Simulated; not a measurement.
# Si: a line through an energy map, part 2 of 2

One line of a two-coordinate grid on Si (I4/mmm, No. 139; 12 atoms in the cell): opening across the cut is varied, at slide along 0 a1 + a2 (5.043 Å) = 0.167.

DFT LDA, scalar-relativistic, plane waves, PAW. Earlier steps stand in the parts before.

**6. Variant: mp_grid.grid [14, 10, 4], ecutwfc left out**

File input.yaml:

```yaml
crystal:
  lattice:
    - [0.0, 0.0, -3.8165079742]
    - [-3.3010168595, -3.3010168595, -1.9082539871]
    - [-10.7360627675, 9.6357238143, 1.5902116559]
  atoms:
    - { symbol: Si, position: [0.8417115792, 0.5979537448, 0.2661322839] }
    - { symbol: Si, position: [0.1657888855, 0.489927976, 0.9142868964] }
    - { symbol: Si, position: [0.5037502324, 0.5439408604, 0.5902095901] }
    - { symbol: Si, position: [0.4840207046, 0.313335494, 0.2661322839] }
    - { symbol: Si, position: [0.8080980109, 0.2053097252, 0.9142868964] }
    - { symbol: Si, position: [0.1460593578, 0.2593226096, 0.5902095901] }
    - { symbol: Si, position: [0.0587872364, -0.0096624121, 0.0579744728] }
    - { symbol: Si, position: [0.3828645426, -0.1176881809, 0.7061290853] }
    - { symbol: Si, position: [0.7208258895, -0.0636752965, 0.382051779] }
    - { symbol: Si, position: [0.2669450475, -0.0790483492, 0.474290095] }
    - { symbol: Si, position: [0.6049063944, -0.0250354648, 0.1502127888] }
    - { symbol: Si, position: [0.9289837006, -0.1330612335, 0.7983674013] }
kpoints:
  mp_grid: { grid: [14, 10, 4] }
hamiltonian:
  xc: lda
  pseudopotentials: { kind: paw, paw: { folder: soft_1 } }
scf:
  occupations: { method: gaussian, width: 0.03 }
output:
  forces: true
  eigenvalues: true
  stress: true
```

Command:

```
$ dft run input.yaml --threads 2 --pin off --max-ram 4096MiB --backend cpu --events-out ev --progress --plain --runs-dir out
```

The program printed, shortened:

```text
Warning: <dir> the record states the generating functional pbe (its physics header spells it `PBE`), which answers neither for hamiltonian.xc's functional nor for the lda family's — results may be inconsistent (PPs are generated against a specific XC)
Warning: RAYON_NUM_THREADS=2 ignored (pool sized by the plan → 2); use --threads N
[...]
Pseudopotentials: kind: paw
Pseudopotential: Si, paw, valence charge 4, recommended cutoff 420 eV (normal), <dir>
Functional definition: SPW92
[...]
Crystal: 12 atoms, lattice volume = 256.651 Å³
Basis set: ecut = 420 eV, 5067 PW (Γ)
Bands: 36, of which v1, the nominal top of the filled ones, is band 24 counted from 1 (23 counted from 0)
Symmetry: 1 space group operations
Space group: P1 (ITA 1), of the structure as read, at distance tolerance 6.4e-5 Å
k-points: 284 of 560 (time reversal used)
[...]
SCF iter   1: F=—  HF=-7302.954518 eV  |F-HF|=—  |Δ(HF+E_count)|=         —  Δρ=4.50e-2  dr2=5.51e0  ethr=3.10e-3  ⟨swp⟩=8.6  Hψ=62392  notcnv=0  defer=60
[...]
SCF iter   8: F=-7301.148155 eV  HF=-7301.148155 eV  |F-HF|=7.08e-9  |Δ(HF+E_count)|=   5.17e-8  Δρ=2.00e-6  dr2=2.77e-8  ethr=2.08e-10  ⟨swp⟩=15.7  Hψ=68032  notcnv=0
[...]
SCF converged after 8 iterations
Free energy (F): -7301.148155 eV
[...]
E sigma→0 (E₀):  -7301.147942 eV
Entropy (-TS):   -0.000426 eV (-0.035 meV/atom)
Fermi energy:    5.711265 eV
[...]
--- Forces (eV/Å), atoms counted from 1 ---
  atom   1  Si    -0.02606922     0.01270695     0.05953645
  atom   2  Si    -0.97804971    -0.21517332    -0.12356130
  atom   3  Si     0.00375376    -0.00470521    -0.00633087
  atom   4  Si    -0.04324254     0.00298623     0.04182162
  atom   5  Si    -0.11925176    -0.74907216    -0.15147330
  atom   6  Si     0.00657031     0.00010830    -0.00653374
  atom   7  Si     1.10459252     0.90925130     0.41487837
  atom   8  Si    -0.08843756    -0.00782272     0.01041853
[...]
--- Stress (GPa, compression-positive) ---
       -2.853752       0.053679      -0.619227
        0.053679       0.922410       0.452429
       -0.619227       0.452429      -0.346016
  P = ⅓ Tr σ = -0.7591 GPa (-7.591 kbar)
--- Band table (eV; the first three rows and the last of 284) ---
[...]
```

Wall time 3.2 min (2 threads of Arm Neoverse N1, shared host); peak memory 1.8 GiB.

| run | ending | energy change | pressure (GPa) | gap (eV) | force (eV/Å) | cycles | time |
| --- | --- | --- | --- | --- | --- | --- | --- |
| step 5 | converged | 0 | -0.8 | 0.04 | 1.49 | 8 | 90 s |
| variant | converged | -0.2 meV/atom | -0.8 | 0.00 | 1.49 | 8 | 3.2 min |

Changing the k-point mesh moves the energy by -0.2 meV/atom, and the gap on the mesh closes (it was 0.04 eV). The energy is not variational in the mesh, so the sign tells nothing. A gap read on a mesh depends on which points the mesh holds, and a coarse mesh shifts the density too.

**7. Grid point (0.167, 1.00 Å)**

File input.yaml:

```yaml
crystal:
  lattice:
    - [0.0, 0.0, -3.8165079742]
    - [-3.3010168595, -3.3010168595, -1.9082539871]
    - [-11.1603268362, 10.059987883, 1.5902116559]
  atoms:
    - { symbol: Si, position: [0.8363907173, 0.5997273654, 0.25549056] }
    - { symbol: Si, position: [0.1475092754, 0.4960211794, 0.8777276763] }
    - { symbol: Si, position: [0.4919499964, 0.5478742724, 0.5666091181] }
    - { symbol: Si, position: [0.4786998427, 0.3151091146, 0.25549056] }
    - { symbol: Si, position: [0.7898184008, 0.2114029286, 0.8777276763] }
    - { symbol: Si, position: [0.1342591218, 0.2632560216, 0.5666091181] }
    - { symbol: Si, position: [0.0576281355, -0.0092760452, 0.055656271] }
    - { symbol: Si, position: [0.3687466936, -0.1129822312, 0.6778933873] }
    - { symbol: Si, position: [0.7131874146, -0.0611291382, 0.3667748291] }
    - { symbol: Si, position: [0.2574624245, -0.0758874748, 0.4553248489] }
    - { symbol: Si, position: [0.6019031454, -0.0240343818, 0.1442062908] }
    - { symbol: Si, position: [0.9130217035, -0.1277405678, 0.7664434071] }
basis:
  ecutwfc: 420
kpoints:
  mp_grid: { grid: [9, 7, 3] }
hamiltonian:
  xc: lda
  pseudopotentials: { kind: paw, paw: { folder: soft_1 } }
scf:
  occupations: { method: gaussian, width: 0.03 }
output:
  forces: true
  stress: true
  eigenvalues: true
```

Command:

```
$ dft run input.yaml --threads 2 --pin off --max-ram 4096MiB --backend cpu --events-out ev --progress --plain --runs-dir out
```

The program printed, shortened:

```text
Warning: <dir> the record states the generating functional pbe (its physics header spells it `PBE`), which answers neither for hamiltonian.xc's functional nor for the lda family's — results may be inconsistent (PPs are generated against a specific XC)
Warning: RAYON_NUM_THREADS=2 ignored (pool sized by the plan → 2); use --threads N
[...]
[... 3 set-up lines as earlier in the session ...]
[...]
Crystal: 12 atoms, lattice volume = 267.341 Å³
Basis set: ecut = 420 eV, 5267 PW (Γ)
Bands: 36, of which v1, the nominal top of the filled ones, is band 24 counted from 1 (23 counted from 0)
[... 2 set-up lines as earlier in the session ...]
k-points: 95 of 189 (time reversal used)
[...]
SCF iter   1: F=—  HF=-7301.822365 eV  |F-HF|=—  |Δ(HF+E_count)|=         —  Δρ=4.34e-2  dr2=6.01e0  ethr=3.10e-3  ⟨swp⟩=8.8  Hψ=21157  notcnv=0  defer=18
[...]
SCF iter  10: F=-7300.053181 eV  HF=-7300.053181 eV  |F-HF|=2.94e-8  |Δ(HF+E_count)|=   2.08e-8  Δρ=1.10e-6  dr2=3.44e-8  ethr=2.08e-10  ⟨swp⟩=16.1  Hψ=22653  notcnv=0
[...]
SCF converged after 10 iterations
Free energy (F): -7300.053181 eV
[...]
E sigma→0 (E₀):  -7300.052543 eV
Entropy (-TS):   -0.001277 eV (-0.106 meV/atom)
Fermi energy:    5.187422 eV
[...]
--- Forces (eV/Å), atoms counted from 1 ---
  atom   1  Si    -0.04432297     0.05987704     0.02914049
  atom   2  Si    -0.46129693     0.15158580    -0.02840014
  atom   3  Si     0.00563365    -0.00006200    -0.00073720
  atom   4  Si    -0.06297201     0.01656876     0.02682314
  atom   5  Si    -1.07026203     0.80945316    -0.28234948
  atom   6  Si    -0.02074060     0.00547462    -0.01135778
  atom   7  Si     1.46534754    -1.22297600     0.42596375
  atom   8  Si    -0.14060672     0.01585996     0.01101143
[...]
--- Stress (GPa, compression-positive) ---
       -3.037068       1.657308      -0.504363
        1.657308      -2.542665       0.607707
       -0.504363       0.607707      -0.537213
  P = ⅓ Tr σ = -2.0390 GPa (-20.390 kbar)
--- Band table (eV; the first three rows and the last of 95) ---
[...]
```

Run time: 73 s. Hardware: 2 threads of Arm Neoverse N1, shared host; peak memory 0.87 GiB.

On the map this point reads 2142 mJ/m².

**8. Grid point (0.167, 2.20 Å)**

File input.yaml:

```yaml
crystal:
  lattice:
    - [0.0, 0.0, -3.8165079742]
    - [-3.3010168595, -3.3010168595, -1.9082539871]
    - [-12.0088549736, 10.9085160204, 1.5902116559]
  atoms:
    - { symbol: Si, position: [0.8269310402, 0.6028805911, 0.2365712058] }
    - { symbol: Si, position: [0.1150109304, 0.506853961, 0.8127309861] }
    - { symbol: Si, position: [0.4709709853, 0.5548672761, 0.524651096] }
    - { symbol: Si, position: [0.4692401656, 0.3182623403, 0.2365712058] }
    - { symbol: Si, position: [0.7573200558, 0.2222357102, 0.8127309861] }
    - { symbol: Si, position: [0.1132801107, 0.2702490253, 0.524651096] }
    - { symbol: Si, position: [0.0555674318, -0.0085891439, 0.0515348635] }
    - { symbol: Si, position: [0.3436473219, -0.104615774, 0.6276946438] }
    - { symbol: Si, position: [0.6996073768, -0.0566024589, 0.3396147537] }
    - { symbol: Si, position: [0.2406037741, -0.0702679247, 0.4216075481] }
    - { symbol: Si, position: [0.596563829, -0.0222546097, 0.1335276579] }
    - { symbol: Si, position: [0.8846437191, -0.1182812397, 0.7096874383] }
basis:
  ecutwfc: 420
kpoints:
  mp_grid: { grid: [9, 7, 3] }
hamiltonian:
  xc: lda
  pseudopotentials: { kind: paw, paw: { folder: soft_1 } }
scf:
  occupations: { method: gaussian, width: 0.03 }
output:
  forces: true
  stress: true
  eigenvalues: true
```

Command:

```
$ dft run input.yaml --threads 2 --pin off --max-ram 4096MiB --backend cpu --events-out ev --progress --plain --runs-dir out
```

The program printed, shortened:

```text
Warning: <dir> the record states the generating functional pbe (its physics header spells it `PBE`), which answers neither for hamiltonian.xc's functional nor for the lda family's — results may be inconsistent (PPs are generated against a specific XC)
Warning: RAYON_NUM_THREADS=2 ignored (pool sized by the plan → 2); use --threads N
[...]
[... 3 set-up lines as earlier in the session ...]
[...]
Crystal: 12 atoms, lattice volume = 288.721 Å³
Basis set: ecut = 420 eV, 5685 PW (Γ)
Bands: 36, of which v1, the nominal top of the filled ones, is band 24 counted from 1 (23 counted from 0)
[... 1 set-up line as earlier in the session ...]
Space group: P1 (ITA 1), of the structure as read, at distance tolerance 6.6e-5 Å
k-points: 95 of 189 (time reversal used)
[...]
SCF iter   1: F=—  HF=-7300.308320 eV  |F-HF|=—  |Δ(HF+E_count)|=         —  Δρ=4.16e-2  dr2=7.23e0  ethr=3.10e-3  ⟨swp⟩=9.3  Hψ=22156  notcnv=0  defer=36
[...]
SCF iter  11: F=-7298.373696 eV  HF=-7298.373696 eV  |F-HF|=3.59e-8  |Δ(HF+E_count)|=   5.17e-9  Δρ=2.74e-6  dr2=9.11e-8  ethr=2.08e-10  ⟨swp⟩=15.6  Hψ=24739  notcnv=0
[...]
SCF converged after 11 iterations
Free energy (F): -7298.373696 eV
[...]
E sigma→0 (E₀):  -7298.372491 eV
Entropy (-TS):   -0.002411 eV (-0.201 meV/atom)
Fermi energy:    4.270338 eV
[...]
--- Forces (eV/Å), atoms counted from 1 ---
  atom   1  Si    -0.04863386     0.20477569     0.00596276
  atom   2  Si     0.24787670     0.23415793     0.00994909
  atom   3  Si     0.02101994     0.06329507     0.00069236
  atom   4  Si    -0.17271970     0.02467032    -0.00242356
  atom   5  Si    -0.40677846    -0.17196183    -0.03236310
  atom   6  Si    -0.05912858    -0.01195823    -0.00344040
  atom   7  Si     0.50411906    -0.49994926     0.04481777
  atom   8  Si    -0.02788098    -0.03031581     0.00656034
[...]
--- Stress (GPa, compression-positive) ---
       -1.485515       0.040507      -0.045330
        0.040507      -1.551006       0.086628
       -0.045330       0.086628      -0.944772
  P = ⅓ Tr σ = -1.3271 GPa (-13.271 kbar)
--- Band table (eV; the first three rows and the last of 95) ---
[...]
```

Wall time 86 s (2 threads of Arm Neoverse N1, shared host); peak memory 0.92 GiB.

That is 3652 mJ/m² from the zero.

**9. Results**

The summary covers parts 1 to 2.

| opening across the cut (Å) | step | energy (mJ/m²) | slope (mJ/m² per Å) | pressure (GPa) | band gap on the k-mesh (eV) | largest force on an atom (eV/Å) |
| --- | --- | --- | --- | --- | --- | --- |
| −0.25 | 3 | 4731 | −15817 | 7.7 | 0.000 | 21.5 |
| 0.00 | 4 | 2086 | −6275 | 2.9 | 0.000 | 8.8 |
| 0.40 | 5 | 1159 | 367 | −0.8 | 0.036 | 1.5 |
| 1.00 | 7 | 2142 | 2045 | −2.0 | 0.000 | 2.0 |
| 2.20 | 8 | 3652 | 513 | −1.3 | 0.000 | 0.7 |

Energies count from the perfect crystal. Slopes come from the forces (and the stress, where the cell changes), not from differences of energies.

| run | outcome |
| --- | --- |
| step 6, run with mp_grid.grid [14, 10, 4], ecutwfc left out (against step 5) | -0.2 meV/atom; the gap on the mesh closes (it was 0.04 eV) |

**Reading.** The lowest point computed on the line is at 0.40 Å, 1159 mJ/m² from the zero. The highest point computed, at −0.25 Å, lies 3571 mJ/m² above the lowest. The gap on the mesh reads zero on part of the line; semilocal functionals close small gaps early. This is one cut through a surface in two coordinates; the map's lowest point lies off it. The gap on the mesh closes on part of the grid. Where forces pass 15 eV/Å atoms stand far too close, the PAW spheres overlap strongly and those numbers are rough.
